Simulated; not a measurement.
# Al on InSb (001)

The task, for InSb: relax the bulk, prepare the clean (001) slab, then find where and how strongly Al adsorbs.

Computed with an electronic-structure code (DFT PBE, scalar-relativistic, plane waves, PAW, unless a step's input says otherwise).

2 further runs of the same task are left out: 2 that didn't finish.

**1. The structure to begin with**

It takes space group Cmc2_1 (No. 36, orthorhombic). Conventional cell: a = 4.625 Å, b = 8.005 Å, c = 7.616 Å, α = 90.00°, β = 90.00°, γ = 90.00°. In (site symmetry m) is surrounded by 4 Sb at 2.84 to 2.85 Å. Around Sb (site symmetry m) lie 4 In at 2.84 to 2.85 Å.

As a file:

```xyz
4
Lattice="2.3125 -4.0026 0.0000 2.3125 4.0026 0.0000 0.0000 0.0000 7.6163" Properties=species:S:1:pos:R:3 pbc="T T T"
In    2.3125    1.3458    3.7179
In    2.3125   -1.3458    7.5260
Sb    2.3125    1.3249    6.5641
Sb    2.3125   -1.3249    2.7560
```

Source of the structure: the Materials Project (structure only).

**2. Probe: one point at the start**

File input.yaml:

```yaml
crystal:
  lattice:
    - [2.312547475, -4.002622895, 0.0]
    - [2.312547475, 4.002622895, 0.0]
    - [0.0, 0.0, 7.6162979]
  atoms:
    - { symbol: In, position: [0.33188154, 0.66811846, 0.48814893] }
    - { symbol: In, position: [0.66811846, 0.33188154, 0.98814893] }
    - { symbol: Sb, position: [0.33449833, 0.66550167, 0.86185107] }
    - { symbol: Sb, position: [0.66550167, 0.33449833, 0.36185107] }
basis:
  ecutwfc: 420
kpoints:
  mp_grid: { grid: [4, 4, 4] }
hamiltonian:
  xc: pbe
scf:
  occupations: { method: gaussian, width: 0.1 }
output:
  forces: true
  stress: true
  eigenvalues: true
```

Command:

```bash
dft run input.yaml --threads 2 --pin off --max-ram 5120MiB --backend cpu --events-out ev --progress --plain --runs-dir out
```

Output, shortened:

```text
[...]
SCF converged after 8 iterations
Free energy (F): -24164.972239 eV
[...]
E sigma→0 (E₀):  -24164.971251 eV
Entropy (-TS):   -0.001974 eV (-0.494 meV/atom)
Fermi energy:    7.021418 eV
[...]
--- Forces (eV/Å), atoms counted from 1 ---
  atom   1  In     0.00000000    -0.00771772     0.02515858
  atom   2  In    -0.00000000     0.00771772     0.02515858
  atom   3  Sb     0.00000000    -0.00230700    -0.02515556
  atom   4  Sb    -0.00000000     0.00230700    -0.02515556
[...]
--- Stress (GPa, compression-positive) ---
        1.852837       0.000000      -0.000000
        0.000000       1.863426       0.000000
       -0.000000       0.000000       1.284304
  P = ⅓ Tr σ = 1.6669 GPa (16.669 kbar)
--- Band table (eV; the first three rows and the last of 21) ---
[...]
```

Wall time 5.1 s (2 threads of Intel Xeon at 2.70GHz, shared host); peak memory 0.42 GiB.

Read-out: pressure 1.7 GPa, largest force 0.03 eV/Å, gap on this mesh 0.02 eV. The gap decides the next run's mesh: 10×10×6 points.

**3. Full relaxation**

Edit input.yaml of step 2 so:

```diff
@@ -13,3 +13,3 @@
 kpoints:
-  mp_grid: { grid: [4, 4, 4] }
+  mp_grid: { grid: [10, 10, 6] }
 hamiltonian:
@@ -22 +22,10 @@
   eigenvalues: true
+  write_density: true
+  write_potential: true
+  elf: true
+  volumetric_format: npy
+relax:
+  adjacent_minimum: "off"
+  f_tol: 0.005
+  max_steps: 80
+  cell: { stress_tol: 0.05 }
```

Command:

```bash
dft run input.yaml --threads 2 --pin off --max-ram 5120MiB --backend cpu --events-out ev --progress --plain --runs-dir out
```

Output:

```text
Warning: RAYON_NUM_THREADS=2 ignored (pool sized by the plan → 2); use --threads N
Engine: dft, x86_64-unknown-linux-gnu
Pseudopotentials: kind: paw
Pseudopotential: In, paw, valence charge 13, recommended cutoff 420 eV (normal), In.paw
Pseudopotential: Sb, paw, valence charge 15, recommended cutoff 420 eV (normal), Sb.paw
Functional definition: PBE
  parameter kappa = 0.804
  parameter beta = 0.06672455060314922
  exchange = pbe_x(kappa = kappa, mu = beta*pi^2/3)
  correlation = pbe_c(beta = beta)
Crystal: 4 atoms, lattice volume = 140.997 Å³
Basis set: ecut = 420 eV, 2779 PW (Γ), exchange–correlation on 64×64×108 points (8 copies of the dense FFT grid, shifted against one another)
Bands: 34, of which v1, the nominal top of the filled ones, is band 28 counted from 1 (27 counted from 0)
Symmetry: 4 space group operations
Space group: Cmc21 (ITA 36), of the structure as read, at distance tolerance 5.2e-5 Å
k-points: 124 of 600 (time reversal used)
Non-local potential: In, projectors of the file, l = 0: 2, l = 1: 2, l = 2: 2, l = 3: 2
Non-local potential: Sb, projectors of the file, l = 0: 2, l = 1: 2, l = 2: 2, l = 3: 2
PAW form: soft (Blöchl's): semilocal exchange-correlation on the pseudo side does not see the compensation charge
PAW one-centre angular grid: In, 590 points (default); XC on 64 Gauss nodes
PAW one-centre angular grid: Sb, 590 points (default); XC on 64 Gauss nodes
Initial density: superposition of atomic densities (neutral atoms: chi_scale 0, normalization atom), corrected by the library's trained network
Initial wavefunctions: pseudopotential atomic-orbital guess
Functional: x = pbe(κ = 0.804, μ = 0.2195149727645171), c = pbe(β = 0.06672455060314922)
SCF iter   1: F=—  HF=-24165.117089 eV  |F-HF|=—  |Δ(HF+E_count)|=         —  Δρ=1.57e-3  dr2=8.11e-3  ethr=1.77e-3  ⟨swp⟩=6.4  Hψ=17807  notcnv=0
preconditioner: auto → Resta (q_TF=auto, 2.339 Å⁻¹)  ε∞=3.0  [insulator: Δε(μ)=0.252 eV  Ē_g=13.242 eV  σ=0.100 eV  W_gap=0.61  n_scr=34 (ndim 8)  ℏωp=18.8 eV  f_vac=0.114  D(μ)=0.07/eV (n_scr^D=0)  ε∞_Penn≈3.0]
SCF iter   2: F=—  HF=-24165.111378 eV  |F-HF|=—  |Δ(HF+E_count)|=   5.71e-3  Δρ=8.84e-4  dr2=2.02e-3  ethr=1.45e-5  ⟨swp⟩=2.0  Hψ=7389  notcnv=0
SCF iter   3: F=—  HF=-24165.111274 eV  |F-HF|=—  |Δ(HF+E_count)|=   1.05e-4  Δρ=3.37e-4  dr2=1.69e-4  ethr=3.61e-6  ⟨swp⟩=2.0  Hψ=6276  notcnv=0
SCF iter   4: F=—  HF=-24165.111326 eV  |F-HF|=—  |Δ(HF+E_count)|=   5.20e-5  Δρ=1.51e-4  dr2=3.91e-5  ethr=3.01e-7  ⟨swp⟩=2.6  Hψ=6115  notcnv=0
SCF iter   5: F=—  HF=-24165.111370 eV  |F-HF|=—  |Δ(HF+E_count)|=   4.38e-5  Δρ=6.11e-5  dr2=3.88e-6  ethr=6.98e-8  ⟨swp⟩=2.0  Hψ=6277  notcnv=0
SCF iter   6: F=-24165.111370 eV  HF=-24165.111370 eV  |F-HF|=9.41e-8  |Δ(HF+E_count)|=   1.57e-8  Δρ=8.80e-6  dr2=9.14e-8  ethr=1.79e-10  ⟨swp⟩=12.3  Hψ=32866  notcnv=0
SCF 1 converged in 6 iterations: F = -24165.111370 eV  dr2 = 9.14e-8
relax step   1: F+E_penalty+E_count = -24165.11136961 eV  Δ(F+E_penalty+E_count) = +0.000e0 eV  max|allowed force component| = 9.098e-3 eV/Å  Δτ_max = 0.0000 Å  P = +1.397 GPa  Ω = 140.997 Å³  (6 SCF iters, dr2 threshold 1.00e-7 eV, accepted)
Crystal: 4 atoms, lattice volume = 148.977 Å³
Basis set: ecut = 420 eV, 2875 PW (Γ), exchange–correlation on 64×64×108 points (8 copies of the dense FFT grid, shifted against one another)
Initial density: handed on by an earlier stage of this run
Initial wavefunctions: those handed on with the density
iter 1 solved again at ethr=6.46e-6 eV; its pass at ethr=3.10e-3 eV (dr2=3.62e-3 eV) is discarded
SCF iter   1: F=—  HF=-24165.124147 eV  |F-HF|=—  |Δ(HF+E_count)|=         —  Δρ=1.38e-3  dr2=3.01e-3  ethr=6.46e-6  ⟨swp⟩=2.1  Hψ=23841  notcnv=0
preconditioner: auto → Resta (q_TF=auto, 2.318 Å⁻¹)  ε∞=3.0  [insulator: Δε(μ)=0.196 eV  Ē_g=13.034 eV  σ=0.100 eV  W_gap=0.66  n_scr=34 (ndim 8)  ℏωp=18.3 eV  f_vac=0.131  D(μ)=0.07/eV (n_scr^D=0)  ε∞_Penn≈3.0]
SCF iter   2: F=—  HF=-24165.124368 eV  |F-HF|=—  |Δ(HF+E_count)|=   2.21e-4  Δρ=8.19e-4  dr2=1.22e-3  ethr=5.37e-6  ⟨swp⟩=1.0  Hψ=4216  notcnv=0
SCF iter   3: F=—  HF=-24165.124745 eV  |F-HF|=—  |Δ(HF+E_count)|=   3.77e-4  Δρ=1.35e-4  dr2=4.14e-5  ethr=2.18e-6  ⟨swp⟩=2.0  Hψ=5209  notcnv=0
SCF iter   4: F=—  HF=-24165.124803 eV  |F-HF|=—  |Δ(HF+E_count)|=   5.86e-5  Δρ=5.24e-5  dr2=7.44e-6  ethr=7.39e-8  ⟨swp⟩=2.0  Hψ=6449  notcnv=0
SCF iter   5: F=—  HF=-24165.124821 eV  |F-HF|=—  |Δ(HF+E_count)|=   1.74e-5  Δρ=1.37e-5  dr2=4.05e-7  ethr=1.33e-8  ⟨swp⟩=2.2  Hψ=6077  notcnv=0
SCF iter   6: F=-24165.124822 eV  HF=-24165.124822 eV  |F-HF|=1.02e-7  |Δ(HF+E_count)|=   1.27e-6  Δρ=4.72e-6  dr2=4.34e-8  ethr=7.14e-10  ⟨swp⟩=12.0  Hψ=31673  notcnv=0
SCF 2 converged in 6 iterations: F = -24165.124822 eV  dr2 = 4.34e-8
relax step   2: F+E_penalty+E_count = -24165.12482214 eV  Δ(F+E_penalty+E_count) = -1.345e-2 eV  max|allowed force component| = 8.283e-3 eV/Å  Δτ_max = 0.0110 Å  P = -0.687 GPa  Ω = 148.977 Å³  energy of the carried Pulay correction = -1.537e-3 eV  (6 SCF iters, dr2 threshold 4.00e-7 eV, accepted)
Crystal: 4 atoms, lattice volume = 146.248 Å³
Basis set: ecut = 420 eV, 2839 PW (Γ), exchange–correlation on 64×64×108 points (8 copies of the dense FFT grid, shifted against one another)
iter 1 solved again at ethr=9.71e-7 eV; its pass at ethr=3.10e-3 eV (dr2=5.44e-4 eV) is discarded
SCF iter   1: F=—  HF=-24165.131670 eV  |F-HF|=—  |Δ(HF+E_count)|=         —  Δρ=4.31e-4  dr2=3.04e-4  ethr=9.71e-7  ⟨swp⟩=3.0  Hψ=22131  notcnv=0
preconditioner: auto → Resta (q_TF=auto, 2.325 Å⁻¹)  ε∞=3.0  [insulator: Δε(μ)=0.224 eV  Ē_g=13.095 eV  σ=0.100 eV  W_gap=0.67  n_scr=34 (ndim 8)  ℏωp=18.4 eV  f_vac=0.112  D(μ)=0.07/eV (n_scr^D=0)  ε∞_Penn≈3.0]
SCF iter   2: F=—  HF=-24165.131693 eV  |F-HF|=—  |Δ(HF+E_count)|=   2.32e-5  Δρ=2.61e-4  dr2=1.25e-4  ethr=5.42e-7  ⟨swp⟩=1.0  Hψ=4216  notcnv=0
SCF iter   3: F=—  HF=-24165.131724 eV  |F-HF|=—  |Δ(HF+E_count)|=   3.03e-5  Δρ=3.81e-5  dr2=3.09e-6  ethr=2.23e-7  ⟨swp⟩=2.0  Hψ=5209  notcnv=0
SCF iter   4: F=—  HF=-24165.131729 eV  |F-HF|=—  |Δ(HF+E_count)|=   5.33e-6  Δρ=1.49e-5  dr2=5.08e-7  ethr=7.14e-10  ⟨swp⟩=12.5  Hψ=33794  notcnv=0
SCF iter   5: F=-24165.131730 eV  HF=-24165.131730 eV  |F-HF|=9.21e-8  |Δ(HF+E_count)|=   8.40e-7  Δρ=3.44e-6  dr2=3.07e-8  ethr=7.14e-10  ⟨swp⟩=10.9  Hψ=31185  notcnv=0
SCF 3 converged in 5 iterations: F = -24165.131730 eV  dr2 = 3.07e-8
relax step   3: F+E_penalty+E_count = -24165.13172995 eV  Δ(F+E_penalty+E_count) = -6.908e-3 eV  max|allowed force component| = 1.436e-3 eV/Å  Δτ_max = 0.0013 Å  P = -0.049 GPa  Ω = 146.248 Å³  energy of the carried Pulay correction = -1.021e-3 eV  (5 SCF iters, dr2 threshold 4.00e-7 eV, accepted)
Crystal: 4 atoms, lattice volume = 146.058 Å³
iter 1 solved again at ethr=1.56e-8 eV; its pass at ethr=3.10e-3 eV (dr2=8.74e-6 eV) is discarded
SCF iter   1: F=—  HF=-24165.131794 eV  |F-HF|=—  |Δ(HF+E_count)|=         —  Δρ=6.27e-5  dr2=4.02e-6  ethr=1.56e-8  ⟨swp⟩=3.0  Hψ=21451  notcnv=0
preconditioner: auto → Resta (q_TF=auto, 2.325 Å⁻¹)  ε∞=3.0  [insulator: Δε(μ)=0.225 eV  Ē_g=13.100 eV  σ=0.100 eV  W_gap=0.67  n_scr=34 (ndim 8)  ℏωp=18.4 eV  f_vac=0.115  D(μ)=0.07/eV (n_scr^D=0)  ε∞_Penn≈3.0]
SCF iter   2: F=—  HF=-24165.131798 eV  |F-HF|=—  |Δ(HF+E_count)|=   3.74e-6  Δρ=3.26e-5  dr2=1.29e-6  ethr=7.18e-9  ⟨swp⟩=2.0  Hψ=6337  notcnv=0
SCF iter   3: F=—  HF=-24165.131798 eV  |F-HF|=—  |Δ(HF+E_count)|=   2.99e-7  Δρ=5.75e-6  dr2=7.96e-8  ethr=2.30e-9  ⟨swp⟩=2.0  Hψ=4648  notcnv=0
SCF iter   4: F=—  HF=-24165.131798 eV  |F-HF|=—  |Δ(HF+E_count)|=   8.13e-8  Δρ=1.89e-6  dr2=8.98e-9  ethr=1.42e-10  ⟨swp⟩=3.0  Hψ=7094  notcnv=0
SCF iter   5: F=-24165.131798 eV  HF=-24165.131798 eV  |F-HF|=9.31e-10  |Δ(HF+E_count)|=   2.09e-8  Δρ=6.19e-7  dr2=8.77e-10  ethr=1.23e-11  ⟨swp⟩=8.1  Hψ=23130  notcnv=0
SCF 4 converged in 5 iterations: F = -24165.131798 eV  dr2 = 8.77e-10
relax step   4: F+E_penalty+E_count = -24165.13179846 eV  Δ(F+E_penalty+E_count) = -6.851e-5 eV  max|allowed force component| = 1.666e-4 eV/Å  Δτ_max = 0.0011 Å  P = -0.002 GPa  Ω = 146.058 Å³  energy of the carried Pulay correction = -9.845e-4 eV  (5 SCF iters, dr2 threshold 6.91e-9 eV, accepted)
Initial wavefunctions: pseudopotential atomic-orbital guess (no wavefunctions were taken with the density)
iter 1 solved again at ethr=4.79e-7 eV; its pass at ethr=3.10e-3 eV (dr2=2.68e-4 eV) is discarded
SCF iter   1: F=—  HF=-24165.132710 eV  |F-HF|=—  |Δ(HF+E_count)|=         —  Δρ=4.74e-5  dr2=6.10e-7  ethr=4.79e-7  ⟨swp⟩=3.0  Hψ=28157  notcnv=0
preconditioner: auto → Resta (q_TF=auto, 2.325 Å⁻¹)  ε∞=3.0  [insulator: Δε(μ)=0.225 eV  Ē_g=13.100 eV  σ=0.100 eV  W_gap=0.67  n_scr=34 (ndim 8)  ℏωp=18.4 eV  f_vac=0.116  D(μ)=0.07/eV (n_scr^D=0)  ε∞_Penn≈3.0]
SCF iter   2: F=—  HF=-24165.132717 eV  |F-HF|=—  |Δ(HF+E_count)|=   7.49e-6  Δρ=2.12e-5  dr2=1.17e-7  ethr=1.09e-9  ⟨swp⟩=2.7  Hψ=7841  notcnv=0
SCF iter   3: F=—  HF=-24165.132718 eV  |F-HF|=—  |Δ(HF+E_count)|=   9.71e-7  Δρ=5.89e-6  dr2=9.13e-9  ethr=2.10e-10  ⟨swp⟩=3.0  Hψ=6719  notcnv=0
SCF iter   4: F=—  HF=-24165.132719 eV  |F-HF|=—  |Δ(HF+E_count)|=   6.82e-8  Δρ=4.01e-7  dr2=1.25e-10  ethr=1.63e-11  ⟨swp⟩=3.0  Hψ=6468  notcnv=0
SCF iter   5: F=-24165.132719 eV  HF=-24165.132719 eV  |F-HF|=3.27e-11  |Δ(HF+E_count)|=  7.28e-11  Δρ=9.37e-8  dr2=1.14e-11  ethr=1.00e-12  ⟨swp⟩=7.8  Hψ=20875  notcnv=0
SCF 5 converged in 5 iterations: F = -24165.132719 eV  dr2 = 1.14e-11
relax step   5: F+E_penalty+E_count = -24165.13271853 eV  Δ(F+E_penalty+E_count) = -9.201e-4 eV  max|allowed force component| = 1.692e-4 eV/Å  Δτ_max = 0.0000 Å  P = -0.006 GPa  Ω = 146.058 Å³  stress off target by 7.30e-3 GPa  SCF on the basis re-selected at this cell (its energy is not comparable with the rows above)  (5 SCF iters)
basis re-selected at this cell: Δ(F+E_penalty+E_count) = -9.201e-4 eV, ΔP = -0.005 GPa vs the last step (what re-selecting the basis moved, of the pressure what is left beyond the Pulay correction that the steps carried, after the strain that the cell walked since its last selection, with what the two solves' SCF thresholds leave and, on support functions, any second-order correction that the steps lacked; it is no measure of the basis error at this ecutwfc). This SCF's stress stands 7.30e-3 GPa from its target on what of the cell is left free (relax.cell.stress_tol is 5.00e-2 GPa) and its largest allowed force component is 1.69e-4 eV/Å (relax.f_tol is 5.00e-3 eV/Å): within both
SCF converged after 5 iterations
Free energy (F): -24165.132719 eV
Harris-Foulkes:  -24165.132719 eV  (|F-HF|=3.27e-11)
Internal energy: -24165.132361 eV  (E = F + TS)
E sigma→0 (E₀):  -24165.132540 eV
Entropy (-TS):   -0.000357 eV (-0.089 meV/atom)
Fermi energy:    6.597424 eV
--- Per-component energies (eV) ---
  E_band       = -562.268642
  E_kinetic    = 898.273974
  E_local      = -6591.775252  (includes V_loc(G=0)·N_el)
  E_nonlocal   = 1459.470436
  E_hartree    = 2830.061501
  E_xc         = -705.996975
  E_vxc        = -389.116154  (∫ρ·V_xc dr)
  E_paw        = -17462.382800  (= ΣΔE_a)
  E_vpaw       = -1599.244618  (= ΣTr[D̂ρ^β])
  E_aug_tail   = 0.000048  (compensation charges beyond the density's cutoff)
  E_ewald      = -4592.783294
  E_smearing   = -0.000357  (= −TS)
  E_closure    = 0.000000  (closes the sum)
  Σ components = -24165.132719   (vs F -24165.132719, Δ=0.00e0)
--- Forces (eV/Å), atoms counted from 1 ---
  atom   1  In     0.00000000    -0.00016925    -0.00004537
  atom   2  In    -0.00000000     0.00016925    -0.00004537
  atom   3  Sb     0.00000000     0.00007614     0.00004523
  atom   4  Sb    -0.00000000    -0.00007614     0.00004523
  max |Σ_I F_I| component: 2.91e-7 eV/Å
--- Stress (GPa, compression-positive) ---
       -0.005295       0.000000       0.000000
        0.000000      -0.007301       0.000000
        0.000000       0.000000      -0.006593
  P = ⅓ Tr σ = -0.0064 GPa (-0.064 kbar)
--- Band table (eV; the first three rows and the last of 124) ---
  k-point 0: bands = ["-21.9585", "-21.9585", "-21.9566", "-21.9566", "-21.9564", "-21.9564", "-21.9452", "-21.9452", "-21.9443", "-21.9443", "-7.9947", "-7.9598", "-7.9588", "-7.9588", "-7.9482", "-7.9482", "-7.8979", "-7.8979", "-7.8912", "-7.8912", "-3.7855", "-2.5990", "1.2119", "5.5954", "5.5958", "5.9658", "6.4565", "6.5658", "6.5659", "6.7909", "9.3834", "9.3843", "9.6496", "10.8471"]
  k-point 1: bands = ["-21.9585", "-21.9585", "-21.9566", "-21.9566", "-21.9564", "-21.9564", "-21.9451", "-21.9451", "-21.9444", "-21.9444", "-7.9924", "-7.9621", "-7.9582", "-7.9582", "-7.9490", "-7.9490", "-7.8974", "-7.8974", "-7.8915", "-7.8915", "-3.7290", "-2.7191", "1.4520", "5.0897", "5.6464", "5.6468", "6.4790", "6.4791", "6.8557", "7.1523", "9.4747", "9.4755", "9.6154", "10.7169"]
  k-point 2: bands = ["-21.9585", "-21.9585", "-21.9565", "-21.9565", "-21.9565", "-21.9565", "-21.9450", "-21.9450", "-21.9445", "-21.9445", "-7.9860", "-7.9685", "-7.9564", "-7.9564", "-7.9511", "-7.9511", "-7.8960", "-7.8959", "-7.8926", "-7.8926", "-3.5641", "-2.9989", "2.0872", "4.0008", "5.7928", "5.7932", "6.2652", "6.2654", "7.0421", "7.4867", "9.7155", "9.7160", "9.9977", "10.4069"]
  k-point 123: bands = ["-21.9582", "-21.9582", "-21.9565", "-21.9565", "-21.9558", "-21.9558", "-21.9449", "-21.9449", "-21.9440", "-21.9440", "-8.0089", "-8.0089", "-7.9376", "-7.9376", "-7.9364", "-7.9364", "-7.9001", "-7.9001", "-7.8911", "-7.8911", "-2.3485", "-2.3485", "1.0940", "1.0940", "4.8611", "4.8611", "4.9681", "4.9681", "7.5036", "7.5036", "9.0831", "9.0831", "11.9718", "11.9718"]
--- Relaxed structure (4 steps of the walk, 4 accepted, 1 SCFs on fresh bases) ---
  F+E_penalty+E_count = -24165.13271853 eV   max|allowed force component| = 1.692e-4 eV/Å   (the final SCF, on the basis selected at the relaxed cell)
  cell:  # Å, volume = 146.0580 Å³
    - [2.3398641734464936, -4.053036363914882, -2.9371803206950894e-18]
    - [2.3398641734464936, 4.053036363914882, -2.937180320695107e-18]
    - [-9.673505322709724e-18, -1.705147254272005e-32, 7.700593645554673]
  atoms:
    - { symbol: In, position: [0.3332899809635753, 0.6667100190364247, 0.48788171585787504] }
    - { symbol: In, position: [0.6667100190364247, 0.3332899809635753, 0.9878817158578751] }
    - { symbol: Sb, position: [0.3333809393786042, 0.666619060621396, 0.8621182841421251] }
    - { symbol: Sb, position: [0.666619060621396, 0.3333809393786042, 0.36211828414212505] }
```

Wall time 2.8 min (2 threads of Intel Xeon at 2.70GHz, shared host); peak memory 0.77 GiB.

The steps of the relaxation:

| step | energy from step 1 (eV/cell) | largest force component (eV/Å) | pressure (GPa) | volume (Å³) |
| --- | --- | --- | --- | --- |
| 1 | 0.0000 | 0.0091 | 1.40 | 141.00 |
| 2 | -0.0135 | 0.0083 | -0.69 | 148.98 |
| 3 | -0.0204 | 0.0014 | -0.05 | 146.25 |
| 4 | -0.0204 | 0.0002 | 0.00 | 146.06 |
| 5 | -0.0213 | 0.0002 | -0.01 | 146.06 |

Step 1 is the start. Step 5 repeats the geometry before it on a plane-wave basis chosen anew for that cell, so its energy need not be comparable with the rows above.

Lengths and angles in the start's conventional setting:

|  | before | after | change |
| --- | --- | --- | --- |
| a (Å) | 4.625 | 4.680 | +1.2 % |
| b (Å) | 8.005 | 8.106 | +1.3 % |
| c (Å) | 7.616 | 7.701 | +1.1 % |
| volume (Å³/atom) | 35.25 | 36.51 | +3.6 % |
| shortest distance (Å) | 2.837 | 2.870 | +1.2 % |
| space group (0.01 Å) | Cmc2_1 | P6_3mc | changed |

The run keeps the 4 symmetry operations of the start, so it could not have lowered the symmetry.

Density in a lattice plane of the grid's cell (edges 4.68 and 7.70 Å, at 0.333 of the third edge), which holds In and Sb.

Values in e/Å³, 12 rows by 8 columns:
```
 0.17  0.17  0.17  0.19  0.61  3.68  2.44  0.34
 0.13  0.17  0.16  0.12  0.14  0.23  0.19  0.12
 0.06  0.09  0.08  0.05  0.04  0.04  0.04  0.04
 0.04  0.05  0.05  0.03  0.02  0.02  0.02  0.02
 0.06  0.07  0.07  0.05  0.06  0.07  0.06  0.05
 0.12  0.13  0.12  0.14  0.24  0.42  0.36  0.19
 0.17  0.11  0.12  0.23  0.80  7.01  3.82  0.48
 0.13  0.06  0.07  0.20  1.06 13.80  7.14  0.53
 0.06  0.02  0.03  0.10  0.35  0.87  0.68  0.23
 0.04  0.02  0.02  0.06  0.17  0.32  0.28  0.12
 0.06  0.03  0.03  0.08  0.37  1.65  1.14  0.21
 0.13  0.09  0.09  0.17  1.35 10.74  6.86  0.53
```
Columns run along the first of these edges and rows up along the second, over one cell in 8 and 12 even steps from the bottom left corner. Atoms in the plane (fractional): In at (0.67, 0.99), Sb at (0.67, 0.36).

ELF in the same plane.

Ten even steps from '0' (0.00) to '9' (0.64):
```
78888634100234
89889853433436
88888864333347
77887653333345
56766421111123
24543210000001
12332100000001
23332222333222
43333456777765
54334688766798
74345896433579
85446975100259
85336974000158
73124875211468
51002687655678
20001379999986
10000246666664
21011233333333
43333434211343
56666534000143
```
Columns run along the first of these edges and rows up along the second, over one cell in 14 and 20 even steps from the bottom left corner. Atoms in the plane (fractional): In at (0.67, 0.99), Sb at (0.67, 0.36).

Both are smooth fields of the valence electrons: close to the nuclei they are not physical.

Outside the cores ELF peaks at 0.67 on the Sb–In line, 1.3 Å from Sb.

**4. The slab**

Planes are indexed in the bulk's conventional cell (Cmc2_1 (No. 36)), a = 4.680 Å, b = 8.106 Å, c = 7.701 Å, α = 90.00°, β = 90.00°, γ = 90.00°.

A (001) slab, 12.5 Å thick as cut, with 17 Å of vacuum; its outer planes are Sb (top) and In (bottom).

The slab as cut. Layers, bottom to top:

```tsv
plane	atoms per cell	height over the lowest (Å)
1	In	0.00
2	Sb	0.97
3	In	3.85
4	Sb	4.82
5	In	7.70
6	Sb	8.67
7	In	11.55
8	Sb	12.52
```

(Part 1 of 4 ends here.)
